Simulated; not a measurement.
# TaNbCN (R3m): density of states with PBEsol

Aim: the density of states of TaNbCN with PBEsol.

All numbers are computed with an electronic-structure code; they aren't measurements. Logs are shortened: lines on timing, memory, paths and dates and some standing lists are left out, and cuts for length are marked.

### 1 Starting point

It takes space group R3m (No. 160, trigonal). Conventional cell: a = 3.165 Å, b = 3.165 Å, c = 15.575 Å, α = 90.00°, β = 90.00°, γ = 120.00°. Ta (site symmetry 3m) has 3 C at 2.17 Å and 3 N at 2.26 Å as nearest neighbours. Nb (site symmetry 3m) has 3 C at 2.19 Å and 3 N at 2.35 Å as nearest neighbours. N (site symmetry 3m) has 3 Ta at 2.26 Å and 3 Nb at 2.35 Å as nearest neighbours. Around C (site symmetry 3m) lie 3 Ta at 2.17 Å and 3 Nb at 2.19 Å.

The cell comes from a database or a generator and needn't be the stable form of this composition.

### 2 Density of states, PBEsol

input.yaml reads:

```yaml
crystal:
  lattice:
    - [1.5824522667, 0.9136292421, 5.1917773755]
    - [-1.5824522667, 0.9136292421, 5.1917773755]
    - [0.0, -1.8272584843, 5.1917773755]
  atoms:
    - { symbol: Ta, position: [0.255902, 0.255902, 0.255902] }
    - { symbol: Nb, position: [0.742451, 0.742451, 0.742451] }
    - { symbol: "N", position: [0.503931, 0.503931, 0.503931] }
    - { symbol: C, position: [0.997717, 0.997717, 0.997717] }
hamiltonian:
  xc: pbesol
  pseudopotentials: { kind: paw }
kpoints:
  mp_grid: { grid: [8, 8, 8] }
scf:
  occupations: { method: fermi_dirac, width: 0.05 }
  n_extra_bands: 10
output:
  forces: true
  stress: true
  eigenvalues: true
  dos: { projected: false, de: 0.05, nscf_kmesh: { grid: [12, 12, 12] } }
```

Potentials or basis: built-in PAW.

The run is started by

```
> dft run input.yaml --threads 2 --pin off --max-ram 5632MiB --backend cpu --events-out ev --progress --plain --runs-dir out
```

Output:

```text
Warning: RAYON_NUM_THREADS=2 ignored (pool sized by the plan → 2); use --threads N
basis.fft_grid_basis auto: the FFT boxes are laid along the combinations [[1, 0, -1], [0, 1, -1], [0, 0, 1]] of the cell's own vectors, 3.165, 3.165 and 5.504 Å long. The dense box has 24×24×40 points. Along the cell's own vectors, as sized, it would have 40×40×40, 2.78 times as many. Of the 6 symmetry operations that the crystal satisfies within crystal.symmetry.tolerance (time reversal apart; of a slab, those that keep its plane) the dense box along the cell's own vectors carries 6, and the one as laid loses 4 of those. basis.fft_grid_basis: typed keeps the cell's own vectors: state it where this run's energies or levels are differenced outside the engine with another run's, or held beside a run that keeps those vectors.
scf.n_extra_bands = 10 over 18 filled bands (N_el = 35.0): the run solves 28 bands
Engine: dft, aarch64-unknown-linux-gnu
Pseudopotentials: kind: paw
Pseudopotential: Ta, paw, valence charge 13, recommended cutoff 420 eV (normal), Ta.paw
Pseudopotential: Nb, paw, valence charge 13, recommended cutoff 420 eV (normal), Nb.paw
Pseudopotential: N, paw, valence charge 5, recommended cutoff 420 eV (normal), N.paw
Pseudopotential: C, paw, valence charge 4, recommended cutoff 420 eV (normal), C.paw
Functional definition: PBEsol
  exchange = pbesol_x
  correlation = pbesol_c
Crystal: 4 atoms, lattice volume = 45.037 Å³
Basis set: ecut = 420 eV, 869 PW (Γ), FFT grids on a1−a3, a2−a3, a3, exchange–correlation on 48×48×80 points (8 copies of the dense FFT grid, shifted against one another)
Bands: 28, of which v1, the nominal top of the filled ones, is band 18 counted from 1 (17 counted from 0)
Symmetry: 6 space group operations
Space group: R3m (ITA 160), of the structure as read, at distance tolerance 3.6e-5 Å
k-points: 65 of 512 (time reversal used)
Non-local potential: Ta, projectors of the file, l = 0: 3, l = 1: 2, l = 2: 2, l = 3: 1
Non-local potential: Nb, projectors of the file, l = 0: 3, l = 1: 2, l = 2: 2, l = 3: 1
Non-local potential: N, projectors of the file, l = 0: 2, l = 1: 2, l = 2: 1
Non-local potential: C, projectors of the file, l = 0: 2, l = 1: 2, l = 2: 1
PAW form: soft (Blöchl's): semilocal exchange-correlation on the pseudo side does not see the compensation charge
PAW frozen core: Ta, regenerated for the run's functional, and the local potential with it (the file was generated under x = pbe(κ = 0.804, μ = 0.2195149727645171), c = pbe(β = 0.06672455060314922))
PAW frozen core: Nb, regenerated for the run's functional, and the local potential with it (the file was generated under x = pbe(κ = 0.804, μ = 0.2195149727645171), c = pbe(β = 0.06672455060314922))
PAW frozen core: N, regenerated for the run's functional, and the local potential with it (the file was generated under x = pbe(κ = 0.804, μ = 0.2195149727645171), c = pbe(β = 0.06672455060314922))
PAW frozen core: C, regenerated for the run's functional, and the local potential with it (the file was generated under x = pbe(κ = 0.804, μ = 0.2195149727645171), c = pbe(β = 0.06672455060314922))
PAW one-centre angular grid: Ta, 590 points (default); XC on 64 Gauss nodes
PAW one-centre angular grid: Nb, 590 points (default); XC on 64 Gauss nodes
PAW one-centre angular grid: N, 110 points (default); XC on 64 Gauss nodes
PAW one-centre angular grid: C, 110 points (default); XC on 64 Gauss nodes
Initial density: superposition of atomic densities (neutral atoms: chi_scale 0, normalization atom), corrected by the library's trained network
Initial wavefunctions: pseudopotential atomic-orbital guess
Functional: x = pbesol(κ = 0.804, μ = 0.12345679012345678), c = pbesol(β = 0.046)
SCF iter   1: F=—  HF=-14930.798052 eV  |F-HF|=—  |Δ(HF+E_count)|=         —  Δρ=1.32e-2  dr2=1.25e-1  ethr=1.77e-3  ⟨swp⟩=5.8  Hψ=8131  notcnv=0  defer=22
preconditioner: auto → Kerker (q_TF=auto, 2.616 Å⁻¹)  [metal: Δε(μ)=0.011 eV  Ē_g=10.954 eV  σ=0.050 eV  W_gap=0.06  n_scr=16 (ndim 8)  ℏωp=24.1 eV  f_vac=0.000  D(μ)=1.56/eV (n_scr^D=16)]
SCF iter   2: F=—  HF=-14930.781451 eV  |F-HF|=—  |Δ(HF+E_count)|=   1.66e-2  Δρ=7.05e-3  dr2=4.66e-2  ethr=3.56e-4  ⟨swp⟩=1.3  Hψ=2368  notcnv=0  defer=121
SCF iter   3: F=—  HF=-14930.772047 eV  |F-HF|=—  |Δ(HF+E_count)|=   9.40e-3  Δρ=1.25e-3  dr2=2.65e-3  ethr=1.33e-4  ⟨swp⟩=2.2  Hψ=2518  notcnv=0  defer=159
SCF iter   4: F=—  HF=-14930.771286 eV  |F-HF|=—  |Δ(HF+E_count)|=   7.60e-4  Δρ=2.90e-4  dr2=8.41e-5  ethr=7.58e-6  ⟨swp⟩=2.1  Hψ=2030  notcnv=0  defer=159
SCF iter   5: F=—  HF=-14930.771268 eV  |F-HF|=—  |Δ(HF+E_count)|=   1.79e-5  Δρ=6.27e-5  dr2=2.43e-6  ethr=2.40e-7  ⟨swp⟩=2.0  Hψ=2082  notcnv=0  defer=159
SCF iter   6: F=-14930.771268 eV  HF=-14930.771268 eV  |F-HF|=3.75e-8  |Δ(HF+E_count)|=   4.61e-7  Δρ=1.11e-5  dr2=6.83e-8  ethr=2.86e-10  ⟨swp⟩=7.5  Hψ=8928  notcnv=0
SCF 1 converged in 6 iterations: F = -14930.771268 eV  dr2 = 6.83e-8
NSCF: frozen V_eff on 189 k-points
SCF converged after 6 iterations
Free energy (F): -14930.771268 eV
Harris-Foulkes:  -14930.771268 eV  (|F-HF|=3.75e-8)
Internal energy: -14930.758781 eV  (E = F + TS)
E sigma→0 (E₀):  -14930.765024 eV
Entropy (-TS):   -0.012487 eV (-3.122 meV/atom)
Fermi energy:    19.219095 eV
--- Per-component energies (eV) ---
  E_band       = -105.903743
  E_kinetic    = 980.205514
  E_local      = -1348.209748  (includes V_loc(G=0)·N_el)
  E_nonlocal   = 208.830186
  E_hartree    = 427.948604
  E_xc         = -500.478674
  E_vxc        = -554.053834  (∫ρ·V_xc dr)
  E_paw        = -11507.028390  (= ΣΔE_a)
  E_vpaw       = -248.574073  (= ΣTr[D̂ρ^β])
  E_aug_tail   = 0.000204  (compensation charges beyond the density's cutoff)
  E_ewald      = -3192.478031
  E_core_change = 0.451555  (= ΣΔE_core)
  E_smearing   = -0.012487  (= −TS)
  E_closure    = -0.000000  (closes the sum)
  Σ components = -14930.771268   (vs F -14930.771268, Δ=0.00e0)
--- Forces (eV/Å), atoms counted from 1 ---
  atom   1  Ta     0.00000000    -0.00000000     0.02178186
  atom   2  Nb    -0.00000000     0.00000000    -0.04461403
  atom   3  N      0.00000000     0.00000000    -0.19211557
  atom   4  C     -0.00000000    -0.00000000     0.21523080
  max |Σ_I F_I| component: 2.83e-4 eV/Å
--- Stress (GPa, compression-positive) ---
      -11.243196       0.000000      -0.000000
        0.000000     -11.243196      -0.000000
       -0.000000      -0.000000     -10.789306
  P = ⅓ Tr σ = -11.0919 GPa (-110.919 kbar)
--- Band table (eV; the first three rows and the last of 65) ---
  k-point 0: bands = ["-49.7446", "-36.6190", "-16.4381", "-16.0743", "-16.0743", "-12.8361", "-12.4488", "-12.4488", "2.7882", "7.3525", "10.6963", "13.2491", "13.2491", "17.0339", "17.2368", "17.2368", "17.6464", "17.6464", "17.8981", "19.5631", "19.5631", "21.4252", "21.4252", "22.2692", "23.0689", "24.7287", "27.6410", "27.6410"]
  k-point 1: bands = ["-49.7403", "-36.6087", "-16.4191", "-16.1556", "-16.0925", "-12.8255", "-12.5450", "-12.4699", "3.0145", "7.2110", "11.1051", "13.4371", "13.4692", "15.4013", "16.1978", "16.3161", "17.5533", "18.5820", "18.6910", "20.0609", "20.7512", "20.9831", "21.4018", "22.3670", "24.2618", "25.6648", "27.0610", "27.4136"]
  k-point 2: bands = ["-49.7298", "-36.5839", "-16.3759", "-16.3443", "-16.1360", "-12.8010", "-12.7694", "-12.5206", "3.4909", "7.1206", "11.9223", "13.3865", "13.8615", "13.8633", "15.0917", "15.4451", "17.2791", "19.7778", "19.7800", "20.2755", "20.7305", "21.6748", "21.9940", "23.0052", "25.2458", "26.7326", "26.8409", "28.6110"]
  k-point 64: bands = ["-49.7446", "-36.6193", "-16.4079", "-16.0741", "-16.0741", "-12.8912", "-12.4495", "-12.4495", "3.2301", "6.3447", "12.8935", "14.0174", "14.2236", "14.2236", "14.8251", "14.8251", "18.5892", "18.5892", "19.0111", "19.8564", "19.9837", "19.9837", "22.5035", "22.5035", "25.3236", "25.3236", "25.6675", "26.4296"]
```

Wall time 11 s (2 threads of Arm Neoverse V1, shared host); peak memory 0.41 GiB.

Results:

| Quantity | Value |
| --- | --- |
| Free energy | -14930.7713 eV |
| Pressure | -11.1 GPa |
| Largest force | 0.215 eV/Å |
| Band gap on the k mesh | none (metal or under the smearing width) |
| Density of states at the Fermi level | 1.09 states/eV per cell |

Forces on the atoms (eV/Å):
```
Ta   0.000  0.000  0.022
Nb   0.000  0.000 -0.045
N    0.000  0.000 -0.192
C    0.000  0.000  0.215
```

Levels at points of the mesh, in eV from the Fermi level:
| k point | band 15 | band 16 | band 17 | band 18 | band 19 | band 20 |
| --- | --- | --- | --- | --- | --- | --- |
| (0.00, 0.00, 0.00) | -1.98 | -1.98 | -1.57 | -1.57 | -1.32 | 0.34 |
| (0.00, 0.00, -0.50) | -4.86 | -4.52 | -2.11 | 0.13 | 2.19 | 2.74 |
| (0.00, -0.50, -0.50) | -4.51 | -2.88 | -2.78 | 1.94 | 2.04 | 2.13 |
| (-0.50, -0.50, -0.50) | -4.39 | -4.39 | -0.63 | -0.63 | -0.21 | 0.64 |

States per cell in windows of 1 eV (zero at the Fermi level; states under -8 eV left out):
```csv
from (eV),total
-8.0,1.55
-7.0,1.84
-6.0,4.36
-5.0,3.08
-4.0,0.93
-3.0,0.70
-2.0,1.14
-1.0,1.26
0.0,1.72
1.0,3.09
2.0,3.92
3.0,2.62
4.0,1.43
5.0,1.18
6.0,1.83
7.0,2.00
```

Caveat: the pressure holds a Pulay correction of +0.4 GPa for the finite cutoff; the PAW data sets come from PBE, with cores solved anew for the run's functional, which leaves a small shift of forces and pressure; the density of states is complete only up to the lowest level of the last band computed. Spin-orbit coupling is left out, which matters for the levels of Ta.
